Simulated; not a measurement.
**NaGeH (singlet): the correlation ladder at angle Na2–Ge1–H3 = 66.3°, cc-pVDZ**

Aim: climb from Hartree-Fock through coupled cluster and multireference methods for NaGeH (singlet) at one geometry and basis, and see what each rung misses.

The runs use an electronic-structure code, Gaussian basis; cc-pVDZ, core rule «outside noble gas», up to 19 orbitals frozen.

The runs, in order: UHF; CCSD(T) on RHF; CCSD(T) on UHF; BCCD(T) on RHF; CISD; CCSDT(Q) on RHF; CCSDT(Q) on UHF; CCSDTQ on RHF; CASSCF and MRCISD+Q, 2 electrons in 2 orbitals; CASSCF and NEVPT2, 2 electrons in 2 orbitals.

28 further runs of the same task are left out: 16 for a known fault of the program, 10 that didn't finish, 2 set aside as unsound or not needed. Runs told in other sessions of the task aren't counted.

## (1) What is computed

The geometry derives from a PBE0/def2-TZVP stationary point (not a proven minimum). One angle is set to the value named; bond lengths are kept. No spin-orbit coupling is included. The filled d shell of Ge may be among the frozen orbitals whatever the setting's name suggests.

3 atoms, charge 0, spin multiplicity 1.

Atoms are counted from 1 here; the program's logs count them from 0.

Bond lengths: Ge1–H3 1.609 Å.

In the tables R marks a restricted determinant and U an unrestricted one; 'pair' is the active space of 2 electrons in 2 orbitals; energies count from the table's Hartree-Fock row.

## (2) UHF

in.yaml

```yaml
crystal:
  periodic: [false, false, false]
  atoms:
    - {symbol: Ge, position_ang: [0.000000, -0.142838, 0.680081]}
    - {symbol: Na, position_ang: [0.000000, 0.388875, -2.162651]}
    - {symbol: H, position_ang: [0.000000, 1.424276, 0.315239]}
basis:
  gaussian: {orbitals: cc-pVDZ}
magnetization: {spin_polarized: true, initial_magnetization: 0}
hamiltonian: {xc: hf}
output: {orbitals: {seedname: orbitals}}
```

The run is started by

```
dft run in.yaml --threads 1 --pin off --events-out ev --progress --plain --max-ram 2393MiB
```

The program printed:

```text
Functional definition: HF
  name "HF"
  cite "Fock, Z. Phys. 61, 126 (1930) doi:10.1007/BF01340294"
  parent pbe
  exchange = exact_x
  correlation = 0
539 factors; integrals over basis functions are off by at most 1.1e-3 eV
mean field evaluation 1: about -60891.1590 eV, gradient 3.4e0 eV
mean field evaluation 2: about -60891.1661 eV, gradient 3.4e0 eV
mean field evaluation 4: about -60891.3287 eV, gradient 2.4e-1 eV
mean field evaluation 8: about -60891.3306 eV, gradient 8.0e-6 eV
mean field evaluation 16: about -60891.8125 eV, gradient 7.6e-1 eV
mean field evaluation 32: about -60890.8837 eV, gradient 4.7e0 eV
mean field evaluation 64: about -60891.1590 eV, gradient 3.4e0 eV
mean field evaluation 96: about -60891.7195 eV, gradient 8.4e-2 eV
mean field evaluation 128: about -60891.7943 eV, gradient 7.2e-1 eV
mean field -60891.83482411 eV, -2237.7336558181 hartree, gradient 6.6e-6 eV, S^2 0.927177; 8 other end points of the search recorded, 0 dependent functions left out
reference -60891.83482411 eV, -2237.7336558181 hartree; 22, 22 occupied and 28, 28 virtual orbitals, 539 factors
Total energy: -60891.83482411 eV, -2237.7336558181 hartree
```

Wall time 3 s (1 thread of Arm Neoverse V1, shared host).

From the report: ⟨S²⟩ of the determinant 0.927 (pure singlet: 0.00). The determinant of HF (⟨S²⟩ 0.93) is far from a pure spin state, so its energy mixes those of several spin states; that is harmless only where they are near-degenerate.

The unrestricted solution breaks the spin symmetry, so the restricted determinant is unstable here.

## (3) CCSD(T) on RHF

Edit in.yaml of step 2 so:

```diff
@@ -8,4 +8,3 @@
   gaussian: {orbitals: cc-pVDZ}
-magnetization: {spin_polarized: true, initial_magnetization: 0}
-hamiltonian: {xc: hf}
-output: {orbitals: {seedname: orbitals}}
+magnetization: {spin_polarized: false}
+correlation: {method: ccsd_t, electrons: outside_noble_gas}
```

Launched as before.

The program printed (excerpt; [...] marks lines left out):

```text
Functional definition: HF
  name "HF"
  cite "Fock, Z. Phys. 61, 126 (1930) doi:10.1007/BF01340294"
  parent pbe
[...]
539 factors; integrals over basis functions are off by at most 1.1e-3 eV
[...]
mean field -60891.33064801 eV, -2237.7151276882 hartree, gradient 4.0e-6 eV, S^2 0.000000; 7 other end points of the search recorded, 0 dependent functions left out; unrestricted orbitals would lower it
determinant -60891.33064801 eV, -2237.7151276882 hartree, with singles and doubles -60894.36960871 eV, -2237.8268074340 hartree
determinant -60889.96817952 eV, -2237.6650578945 hartree, with singles and doubles -60892.79550296 eV, -2237.7689601147 hartree
19 core orbitals not correlated: weight in the atoms' cores, before any rotation towards them, 1.000 or more for the frozen orbitals, at most 0.000 for the correlated occupied ones
reference -60891.33064801 eV, -2237.7151276882 hartree; 3, 3 occupied and 28, 28 virtual orbitals, 539 factors
second order -2.35013218 eV of doubles, -0.00000000 eV of singles
cycle   1  -3.02459285 eV  change   -2.8e-2 eV  update   2.1e-2
[...]
cycle  11  -3.03153816 eV  change   -3.5e-7 eV  update   6.4e-6
perturbative correction -0.09575375 eV, -0.0035188855 hartree
Total energy: -60894.45793993 eV, -2237.8300535463 hartree
```

Run time: 2.2 s. Hardware: 1 thread of Arm Neoverse V1, shared host.

From the report: correlation -3.1273 eV; T1 0.022; largest double amplitude 0.09.

## (4) CCSD(T) on UHF

Edit in.yaml of step 3 so:

```diff
@@ -8,3 +8,3 @@
   gaussian: {orbitals: cc-pVDZ}
-magnetization: {spin_polarized: false}
+magnetization: {spin_polarized: true, initial_magnetization: 0}
 correlation: {method: ccsd_t, electrons: outside_noble_gas}
```

Same command.

The program printed (excerpt; [...] marks lines left out):

```text
Functional definition: HF
  name "HF"
  cite "Fock, Z. Phys. 61, 126 (1930) doi:10.1007/BF01340294"
  parent pbe
[...]
539 factors; integrals over basis functions are off by at most 1.1e-3 eV
[...]
mean field -60891.83482411 eV, -2237.7336558181 hartree, gradient 2.0e-6 eV, S^2 0.927176; 25 other end points of the search recorded, 0 dependent functions left out
determinant -60891.83482411 eV, -2237.7336558181 hartree, with singles and doubles -60894.46896774 eV, -2237.8304588109 hartree
determinant -60891.71495159 eV, -2237.7292505839 hartree, with singles and doubles -60894.32347169 eV, -2237.8251119299 hartree
determinant -60889.95192713 eV, -2237.6644606304 hartree, with singles and doubles -60892.75729260 eV, -2237.7675559096 hartree
determinant -60889.88600264 eV, -2237.6620379500 hartree, with singles and doubles -60892.44899914 eV, -2237.7562263341 hartree
[...]
determinant -60891.37817016 eV, -2237.7168740948 hartree, with singles and doubles -60894.33958010 eV, -2237.8257039027 hartree
determinant -60891.33064801 eV, -2237.7151276882 hartree, with singles and doubles -60894.36107400 eV, -2237.8264937893 hartree
determinant -60889.97055880 eV, -2237.6651453314 hartree, with singles and doubles -60892.95803922 eV, -2237.7749332120 hartree
determinant -60889.96817950 eV, -2237.6650578939 hartree, with singles and doubles -60892.94091371 eV, -2237.7743038612 hartree
19 core orbitals not correlated: weight in the atoms' cores, before any rotation towards them, 1.000 or more for the frozen orbitals, at most 0.000 for the correlated occupied ones
reference -60891.83482411 eV, -2237.7336558181 hartree; 3, 3 occupied and 28, 28 virtual orbitals, 539 factors
second order -1.99723087 eV of doubles, -0.00000000 eV of singles
cycle   1  -2.63697381 eV  change   -3.1e-7 eV  update   4.5e-6
perturbative correction -0.08710985 eV, -0.0032012280 hartree
Total energy: -60894.55890777 eV, -2237.8337640461 hartree
```

It took 20 s on 1 thread of Arm Neoverse V1, shared host.

From the report: ⟨S²⟩ of the determinant 0.927 (pure singlet: 0.00); correlation -2.7241 eV; T1 0.044; largest double amplitude 0.07. 

## (5) BCCD(T) on RHF

Edit in.yaml of step 4 so:

```diff
@@ -8,3 +8,3 @@
   gaussian: {orbitals: cc-pVDZ}
-magnetization: {spin_polarized: true, initial_magnetization: 0}
-correlation: {method: ccsd_t, electrons: outside_noble_gas}
+magnetization: {spin_polarized: false}
+correlation: {method: bccd_t, electrons: outside_noble_gas}
```

Same command.

The program printed (excerpt; [...] marks lines left out):

```text
Functional definition: HF
  name "HF"
  cite "Fock, Z. Phys. 61, 126 (1930) doi:10.1007/BF01340294"
  parent pbe
[...]
539 factors; integrals over basis functions are off by at most 1.1e-3 eV
[...]
mean field -60891.33064801 eV, -2237.7151276882 hartree, gradient 4.0e-6 eV, S^2 0.000000; 7 other end points of the search recorded, 0 dependent functions left out; unrestricted orbitals would lower it
determinant -60891.33064801 eV, -2237.7151276882 hartree, with singles and doubles -60894.36960871 eV, -2237.8268074340 hartree
determinant -60889.96817952 eV, -2237.6650578945 hartree, with singles and doubles -60892.79550296 eV, -2237.7689601147 hartree
19 core orbitals not correlated: weight in the atoms' cores, before any rotation towards them, 1.000 or more for the frozen orbitals, at most 0.000 for the correlated occupied ones
reference -60891.33064801 eV, -2237.7151276882 hartree; 3, 3 occupied and 28, 28 virtual orbitals, 539 factors
second order -2.35013218 eV of doubles, -0.00000000 eV of singles
cycle   1  -3.02262384 eV  change   -2.6e-2 eV  update   2.1e-2
[...]
cycle  11  -3.02918098 eV  change   -4.2e-6 eV  update   6.3e-6
perturbative correction -0.09744341 eV, -0.0035809793 hartree
Total energy: -60894.45727240 eV, -2237.8300290151 hartree
```

Run time: 2.2 s. Hardware: 1 thread of Arm Neoverse V1, shared host.

From the report: correlation -3.1266 eV; largest double amplitude 0.09.

## (6) CISD

Edit in.yaml of step 5 so:

```diff
@@ -8,3 +8,2 @@
   gaussian: {orbitals: cc-pVDZ}
-magnetization: {spin_polarized: false}
-correlation: {method: bccd_t, electrons: outside_noble_gas}
+correlation: {active_space: {ras: {orbitals: [3, 0, 28], electrons: 6, max_holes: 2, max_particles: 2}, fixed_orbitals: true}}
```

Launched as before.

The program printed:

```text
Functional definition: HF
  name "HF"
  cite "Fock, Z. Phys. 61, 126 (1930) doi:10.1007/BF01340294"
  parent pbe
  exchange = exact_x
  correlation = 0
539 factors; integrals over basis functions are off by at most 1.1e-3 eV
mean field evaluation 1: about -60891.1590 eV, gradient 4.8e0 eV
mean field evaluation 2: about -60891.1661 eV, gradient 4.8e0 eV
mean field evaluation 4: about -60891.3287 eV, gradient 3.3e-1 eV
mean field evaluation 8: about -60891.3306 eV, gradient 7.0e-4 eV
mean field evaluation 16: about -60889.9682 eV, gradient 8.2e-3 eV
mean field evaluation 32: about -60888.9672 eV, gradient 4.9e0 eV
mean field evaluation 64: about -60889.9714 eV, gradient 2.9e-1 eV
mean field -60891.33064801 eV, -2237.7151276882 hartree, gradient 4.0e-6 eV, S^2 0.000000; 7 other end points of the search recorded, 0 dependent functions left out
reference -60891.33064801 eV, -2237.7151276882 hartree; 22, 22 occupied and 28, 28 virtual orbitals, 539 factors
state -60894.19499312 eV, -2237.8203904295 hartree
Total energy: -60894.19499312 eV, -2237.8203904295 hartree
```

Run time: 1.7 s. Hardware: 1 thread of Arm Neoverse V1, shared host.

From the report: 5,335 determinants.

## (7) CCSDT(Q) on RHF

Edit in.yaml of step 6 so:

```diff
@@ -8,2 +8,3 @@
   gaussian: {orbitals: cc-pVDZ}
-correlation: {active_space: {ras: {orbitals: [3, 0, 28], electrons: 6, max_holes: 2, max_particles: 2}, fixed_orbitals: true}}
+magnetization: {spin_polarized: false}
+correlation: {method: ccsdt_q, electrons: outside_noble_gas}
```

Launched as before.

The program printed (excerpt; [...] marks lines left out):

```text
Functional definition: HF
  name "HF"
  cite "Fock, Z. Phys. 61, 126 (1930) doi:10.1007/BF01340294"
  parent pbe
[...]
967 factors; integrals over basis functions are off by at most 2.0e-7 eV
[...]
mean field -60891.33072480 eV, -2237.7151305100 hartree, gradient 5.4e-6 eV, S^2 0.000000; 7 other end points of the search recorded, 0 dependent functions left out; unrestricted orbitals would lower it
[...]
determinant -60891.33072480 eV, -2237.7151305100 hartree, with singles and doubles -60894.36969428 eV, -2237.8268105787 hartree
determinant -60889.96826048 eV, -2237.6650608699 hartree, with singles and doubles -60892.79552464 eV, -2237.7689609112 hartree
19 core orbitals not correlated: weight in the atoms' cores, before any rotation towards them, 1.000 or more for the frozen orbitals, at most 0.000 for the correlated occupied ones
reference -60891.33072480 eV, -2237.7151305100 hartree; 3, 3 occupied and 28, 28 virtual orbitals, 967 factors
second order -2.35015107 eV of doubles, -0.00000000 eV of singles
cycle   1  -2.79380060 eV  change   -4.4e-1 eV  update   7.9e-2
[...]
cycle  22  -3.14992242 eV  change   -4.3e-8 eV  update   2.7e-7
perturbative correction -0.00886061 eV, -0.0003256214 hartree
Total energy: -60894.48950783 eV, -2237.8312136452 hartree
```

Wall time 4.3 s (1 thread of Arm Neoverse V1, shared host).

From the report: correlation -3.1588 eV; T1 0.026; largest double amplitude 0.12.

(Part 1 of 2 ends here.)
